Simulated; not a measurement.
# SnSeS: a jump into a vacancy on the Se sites, part 2 of 2

This session takes SnSeS and sets out to relax the cell and find the energy that an atom of Se needs to jump into a neighbouring vacancy.

DFT PBE+D3(BJ), scalar-relativistic, plane waves, PAW.

**5. Relaxing around the vacancy**

Input file input.yaml:

```yaml
crystal:
  lattice:
    - [-5.6302803075, 3.2506438512, 5.912231726]
    - [5.6302803075, -3.2506438512, 5.912231726]
    - [3.753520205, 6.5012877023, -5.912231726]
  atoms:
    - { symbol: Sn, position: [0.2124273991, 0.0457607324, 0.25] }
    - { symbol: Sn, position: [0.7124273991, 0.5457607324, 0.25] }
    - { symbol: Sn, position: [0.0874273991, 0.4207607324, 0.5] }
    - { symbol: Sn, position: [0.5874273991, 0.9207607324, 0.5] }
    - { symbol: Sn, position: [0.4624273991, 0.2957607324, 0.75] }
    - { symbol: Sn, position: [0.9624273991, 0.7957607324, 0.75] }
    - { symbol: Sn, position: [0.8374273991, 0.1707607324, 0.0] }
    - { symbol: Sn, position: [0.3374273991, 0.6707607324, 1.0] }
    - { symbol: Se, position: [0.867998964, 0.867998964, 0.0] }
    - { symbol: Se, position: [0.242998964, 0.742998964, 0.25] }
    - { symbol: Se, position: [0.742998964, 0.242998964, 0.25] }
    - { symbol: Se, position: [0.617998964, 0.617998964, 0.5] }
    - { symbol: Se, position: [0.117998964, 0.117998964, 0.5] }
    - { symbol: Se, position: [0.992998964, 0.492998964, 0.75] }
    - { symbol: Se, position: [0.492998964, 0.992998964, 0.75] }
    - { symbol: S, position: [0.1695741369, 0.3362408036, 0.25] }
    - { symbol: S, position: [0.6695741369, 0.8362408036, 0.25] }
    - { symbol: S, position: [0.0445741369, 0.7112408036, 0.5] }
    - { symbol: S, position: [0.5445741369, 0.2112408036, 0.5] }
    - { symbol: S, position: [0.4195741369, 0.5862408036, 0.75] }
    - { symbol: S, position: [0.9195741369, 0.0862408036, 0.75] }
    - { symbol: S, position: [0.7945741369, 0.4612408036, 1.0] }
    - { symbol: S, position: [0.2945741369, 0.9612408036, 0.0] }
basis:
  ecutwfc: 420
kpoints:
  mp_grid: { grid: [4, 4, 4] }
hamiltonian:
  xc: pbe
  dispersion: d3bj
scf:
  occupations: { method: gaussian, width: 0.05 }
output:
  forces: true
  stress: true
  eigenvalues: true
relax:
  adjacent_minimum: "off"
  f_tol: 0.02
  max_steps: 50
```

Launch:

```sh
> dft run input.yaml --threads 4 --pin off --max-ram 9216MiB --backend cpu --events-out ev --progress --plain --runs-dir out
```

Output:

```text
Warning: output.stress: scf.convergence.dr2_threshold = 1e-7 eV (the SCF's general default) is looser than the 2.3e-9 eV advised for a printed stress (1e-10 eV for each atom of the cell: 23). What an SCF threshold leaves in a stress goes as its square root, and in the free energy as the threshold itself, and one threshold admits the most on a small cell: of the crystals measured, under no hybrid functional and no lock of the moments, on runs that ended without the residual-converged pass, on stresses that held no estimate of that error, the worst erred by over 100 MPa in a component at 1e-7 eV an atom and by under 5 at 1e-10. Every solve of this run answers to scf.convergence.dr2_threshold, and the tensor of one is reported: a single SCF on the reported geometry and on this run's grids (its basis.xc_grid and basis.ecutrho_ratio typed), with scf.convergence.dr2_threshold at 2.3e-9 eV or tighter, prints it and tightens no other solve. Else set scf.convergence.dr2_threshold to 2.3e-9 eV or tighter. The threshold is an SCF's pass mark: one that does not reach it within its budget of iterations ends unconverged, or closes short of it on a stop that the run arms, and scf.convergence.dr2_threshold's page says what that costs each kind of run
Warning: RAYON_NUM_THREADS=4 ignored (pool sized by the plan → 4); use --threads N
Engine: dft, x86_64-unknown-linux-gnu
Pseudopotentials: kind: paw
Pseudopotential: Sn, paw, valence charge 14, recommended cutoff 420 eV (normal), Sn.paw
Pseudopotential: Se, paw, valence charge 16, recommended cutoff 420 eV (normal), Se.paw
Pseudopotential: S, paw, valence charge 6, recommended cutoff 420 eV (normal), S.paw
Functional definition: PBE
  parameter kappa = 0.804
  parameter beta = 0.06672455060314922
  exchange = pbe_x(kappa = kappa, mu = beta*pi^2/3)
  correlation = pbe_c(beta = beta)
Crystal: 23 atoms, lattice volume = 577.098 Å³
Basis set: ecut = 420 eV, 11287 PW (Γ), exchange–correlation on 120×120×128 points (8 copies of the dense FFT grid, shifted against one another)
Bands: 164, of which v1, the nominal top of the filled ones, is band 136 counted from 1 (135 counted from 0)
Symmetry: 2 space group operations
Space group: Cm (ITA 8), of the structure as read, at distance tolerance 8.3e-5 Å
k-points: 24 of 64 (time reversal used)
Non-local potential: Sn, projectors of the file, l = 0: 2, l = 1: 2, l = 2: 2, l = 3: 2
Non-local potential: Se, projectors of the file, l = 0: 2, l = 1: 2, l = 2: 3, l = 3: 1
Non-local potential: S, projectors of the file, l = 0: 2, l = 1: 2, l = 2: 2
PAW form: soft (Blöchl's): semilocal exchange-correlation on the pseudo side does not see the compensation charge
PAW one-centre angular grid: Sn, 590 points (default); XC on 64 Gauss nodes
PAW one-centre angular grid: Se, 590 points (default); XC on 64 Gauss nodes
PAW one-centre angular grid: S, 110 points (default); XC on 64 Gauss nodes
Initial density: superposition of atomic densities (neutral atoms: chi_scale 0, normalization atom), corrected by the library's trained network
Initial wavefunctions: pseudopotential atomic-orbital guess
Functional: x = pbe(κ = 0.804, μ = 0.2195149727645171), c = pbe(β = 0.06672455060314922)
SCF iter   1: F=—  HF=-93707.715975 eV  |F-HF|=—  |Δ(HF+E_count)|=         —  Δρ=2.69e-3  dr2=1.45e-1  ethr=1.77e-3  ⟨swp⟩=6.0  Hψ=14866  notcnv=0  defer=153
preconditioner: auto → LDOS  [metal: Δε(μ)=0.033 eV  Ē_g=15.595 eV  σ=0.050 eV  W_gap=0.36  n_scr=136 (ndim 8)  ℏωp=22.0 eV  f_vac=0.057  D(μ)=5.58/eV (n_scr^D=18)  β→1.0]
SCF iter   2: F=—  HF=-93707.710801 eV  |F-HF|=—  |Δ(HF+E_count)|=   5.17e-3  Δρ=2.44e-3  dr2=1.18e-1  ethr=5.32e-5  ⟨swp⟩=4.0  Hψ=7031  notcnv=0  defer=480
SCF iter   3: F=—  HF=-93707.686200 eV  |F-HF|=—  |Δ(HF+E_count)|=   2.46e-2  Δρ=7.05e-4  dr2=1.10e-2  ethr=4.33e-5  ⟨swp⟩=2.0  Hψ=4839  notcnv=0  defer=480
SCF iter   4: F=—  HF=-93707.684946 eV  |F-HF|=—  |Δ(HF+E_count)|=   1.25e-3  Δρ=3.72e-4  dr2=2.85e-3  ethr=4.03e-6  ⟨swp⟩=2.0  Hψ=4703  notcnv=0  defer=480
SCF iter   5: F=—  HF=-93707.684744 eV  |F-HF|=—  |Δ(HF+E_count)|=   2.02e-4  Δρ=1.79e-4  dr2=5.99e-4  ethr=1.05e-6  ⟨swp⟩=2.0  Hψ=4801  notcnv=0  defer=480
SCF iter   6: F=—  HF=-93707.684685 eV  |F-HF|=—  |Δ(HF+E_count)|=   5.93e-5  Δρ=9.16e-5  dr2=1.48e-4  ethr=2.20e-7  ⟨swp⟩=2.0  Hψ=4483  notcnv=0  defer=480
SCF iter   7: F=—  HF=-93707.684676 eV  |F-HF|=—  |Δ(HF+E_count)|=   8.55e-6  Δρ=4.55e-5  dr2=3.08e-5  ethr=5.44e-8  ⟨swp⟩=2.0  Hψ=4547  notcnv=0  defer=480
SCF iter   8: F=-93707.684670 eV  HF=-93707.684674 eV  |F-HF|=3.77e-6  |Δ(HF+E_count)|=   1.92e-6  Δρ=1.94e-5  dr2=5.37e-6  ethr=3.68e-9  ⟨swp⟩=10.8  Hψ=19741  notcnv=0
SCF 1 converged in 8 iterations: F = -93707.684670 eV  dr2 = 5.37e-6
relax step   1: F+E_penalty+E_count = -93707.68467047 eV  Δ(F+E_penalty+E_count) = +0.000e0 eV  max|allowed force component| = 3.733e-1 eV/Å  Δτ_max = 0.0000 Å  (8 SCF iters, dr2 threshold 1.00e-5 eV, accepted)
[... 13 lines left out ...]
relax step   2: F+E_penalty+E_count = -93707.61100304 eV  Δ(F+E_penalty+E_count) = +7.367e-2 eV  max|allowed force component| = 5.782e-1 eV/Å  Δτ_max = 0.1631 Å  (8 SCF iters, dr2 threshold 8.71e-6 eV, rejected (line search))
[... 11 lines left out ...]
relax step   3: F+E_penalty+E_count = -93707.80581671 eV  Δ(F+E_penalty+E_count) = -1.211e-1 eV  max|allowed force component| = 1.242e-1 eV/Å  Δτ_max = 0.0795 Å  (9 SCF iters, accepted)
[... 9 lines left out ...]
relax step   4: F+E_penalty+E_count = -93707.82469499 eV  Δ(F+E_penalty+E_count) = -1.888e-2 eV  max|allowed force component| = 9.840e-2 eV/Å  Δτ_max = 0.0535 Å  (7 SCF iters, dr2 threshold 9.64e-7 eV, accepted)
[... 9 lines left out ...]
relax step   5: F+E_penalty+E_count = -93707.83874598 eV  Δ(F+E_penalty+E_count) = -1.405e-2 eV  max|allowed force component| = 1.022e-1 eV/Å  Δτ_max = 0.0934 Å  (7 SCF iters, dr2 threshold 1.07e-6 eV, accepted)
SCF iter   1: F=—  HF=-93707.845956 eV  |F-HF|=—  |Δ(HF+E_count)|=         —  Δρ=9.21e-4  dr2=4.95e-3  ethr=2.78e-5  ⟨swp⟩=3.0  Hψ=6526  notcnv=0  defer=480
preconditioner: auto → LDOS  [metal: Δε(μ)=0.043 eV  Ē_g=15.555 eV  σ=0.050 eV  W_gap=0.43  n_scr=136 (ndim 8)  ℏωp=22.0 eV  f_vac=0.059  D(μ)=7.09/eV (n_scr^D=34)  β→1.0]
SCF iter   2: F=—  HF=-93707.845601 eV  |F-HF|=—  |Δ(HF+E_count)|=   3.55e-4  Δρ=5.07e-4  dr2=2.43e-3  ethr=1.82e-6  ⟨swp⟩=2.0  Hψ=7802  notcnv=0  defer=480
Step cancelled. What follows is not a result of the run: it is the report of the last solve that finished, which converged after 7 SCF iterations.
Free energy (F): -93707.838746 eV
Harris-Foulkes:  -93707.838746 eV  (|F-HF|=1.09e-7)
Internal energy: -93707.830514 eV  (E = F + TS)
E sigma→0 (E₀):  -93707.834630 eV
Entropy (-TS):   -0.008232 eV (-0.358 meV/atom)
Fermi energy:    8.076076 eV
--- Per-component energies (eV) ---
  E_band       = -3655.398824
  E_kinetic    = 3174.500113
  E_local      = -30239.969863  (includes V_loc(G=0)·N_el)
  E_nonlocal   = -4188.154792
  E_hartree    = 15569.116752
  E_xc         = -4554.988869
  E_vxc        = -2142.029938  (∫ρ·V_xc dr)
  E_paw        = -51303.395580  (= ΣΔE_a)
  E_vpaw       = -1397.974503  (= ΣTr[D̂ρ^β])
  E_aug_tail   = -0.004222  (compensation charges beyond the density's cutoff)
  E_ewald      = -22157.320531
  E_disp       = -7.613523  (pairwise vdW)
  E_smearing   = -0.008232  (= −TS)
  E_closure    = 0.000000  (closes the sum)
  Σ components = -93707.838746   (vs F -93707.838746, Δ=0.00e0)
--- Forces (eV/Å), atoms counted from 1 ---
  atom   1  Sn     0.00906867     0.02076215    -0.05196914
  atom   2  Sn    -0.00146624    -0.07799843    -0.00662847
  atom   3  Sn    -0.00184065     0.00348061    -0.01800473
  atom   4  Sn    -0.00393462    -0.00014626    -0.01800473
  atom   5  Sn     0.06681550     0.04026902    -0.00662847
  atom   6  Sn    -0.01344621    -0.01823477    -0.05196914
  atom   7  Sn     0.01191791    -0.00688081     0.00226062
  atom   8  Sn    -0.02831971     0.01635039     0.05998133
  atom   9  Se    -0.01124825     0.00649418    -0.02969496
  atom  10  Se    -0.00386860    -0.03446302     0.03916657
  atom  11  Se     0.00730955    -0.00143233     0.06356608
  atom  12  Se    -0.01213040     0.05049946     0.06994325
  atom  13  Se    -0.04979902    -0.01474449     0.06994325
  atom  14  Se     0.02791155     0.02058181     0.03916657
  atom  15  Se     0.00489521    -0.00561409     0.06356608
  atom  16  S      0.04145866     0.03161846    -0.00378523
  atom  17  S     -0.03727734    -0.03789742    -0.10217270
  atom  18  S      0.00631726    -0.00154209     0.02755495
  atom  19  S      0.00449412    -0.00469986     0.02755495
  atom  20  S      0.01418146     0.05123184    -0.10217270
  atom  21  S     -0.00665306    -0.05171348    -0.00378523
  atom  22  S     -0.01390399     0.00802747    -0.07342670
  atom  23  S     -0.01033347     0.00596603     0.00574158
  max |Σ_I F_I| component: 2.03e-4 eV/Å
--- Band table (eV; the first three rows and the last of 24) ---
  k-point 0: bands = ["-39.6802", "-39.6802", "-39.6791", "-39.6791", "-39.6741", "-39.6741", "-39.6628", "-39.6628", "-39.6625", "-39.6625", "-39.6578", "-39.6577", "-39.6567", "-39.6565", "-39.6523", "-39.6518", "-39.6511", "-39.6510", "-39.6425", "-39.6423", "-39.6407", "-39.6406", "-39.6333", "-39.6231", "-39.6183", "-39.5996", "-39.5995", "-39.5973", "-39.5972", "-39.5928", "-39.5927", "-39.5814", "-39.5814", "-39.5801", "-39.5800", "-14.1671", "-14.1526", "-14.1337", "-14.1288", "-14.1195", "-14.0912", "-14.0905", "-14.0867", "-14.0775", "-14.0765", "-14.0760", "-14.0637", "-14.0582", "-14.0561", "-14.0516", "-14.0469", "-14.0396", "-14.0383", "-14.0222", "-14.0199", "-14.0086", "-13.9965", "-13.9960", "-13.9899", "-13.9898", "-13.9814", "-13.9800", "-13.9767", "-13.9705", "-13.9576", "-13.9570", "-13.9471", "-13.9328", "-13.9190", "-13.9089", "-13.9062", "-13.9060", "-13.8988", "-13.8743", "-13.8718", "-6.6661", "-5.5334", "-5.4778", "-5.4323", "-5.3783", "-5.1105", "-5.0855", "-4.9729", "-4.9080", "-4.8031", "-4.7670", "-4.7598", "-4.6014", "-4.4400", "-4.3326", "0.1225", "0.2383", "0.2433", "0.6196", "0.7278", "0.7840", "0.8323", "0.8925", "2.8454", "3.0767", "3.0849", "3.1351", "3.2602", "3.3346", "3.5744", "3.6840", "3.7816", "4.0831", "4.3148", "4.3322", "4.3892", "4.5123", "4.5871", "4.6363", "4.7202", "4.9173", "4.9603", "5.0692", "5.0716", "5.3828", "5.5012", "5.7545", "5.9563", "5.9642", "6.0223", "6.0407", "6.0945", "6.1166", "6.1433", "6.3385", "6.3692", "6.4940", "6.7454", "6.8696", "6.8772", "7.5306", "8.3089", "8.3196", "8.3634", "8.6955", "8.7190", "8.8897", "8.9748", "9.6341", "10.7982", "11.2570", "11.2825", "11.3626", "11.8215", "11.8230", "11.9835", "12.0559", "12.2286", "12.2667", "12.4512", "12.5004", "12.6503", "12.6703", "12.8093", "12.8409", "12.8445", "12.9492", "12.9608", "13.0289"]
[... 3 lines left out ...]
End of that report.
Error: SIGTERM received: cancelled by the caller after 2 completed SCF iterations
```

Wall time 5.6 min (4 threads of Intel Xeon Platinum 8259CL at 2.50GHz (Skylake/Cascade Lake), shared host).

The run hit its time limit, so its numbers aren't used.

**6. Summary of results**

The summary covers parts 1 to 2. Changes of volume or cell count from the first structure of part 1.

| quantity | value |
| --- | --- |
| relaxed cell | a = 3.754 Å, b = 3.754 Å, c = 5.912 Å, α = 90.00°, β = 90.00°, γ = 120.00° |
| space group (0.01 Å) | P3m1 (No. 156) |
| volume | 24.05 Å³/atom |
| Se vacancy, atoms relaxed | timeout |

**Reading.** The relaxed volume is 7.4 % smaller than at the start. The shape changed too: the edges of the input's cell moved by -0.2, -0.2, -7.1 %. This part did not finish, so it gives no result.
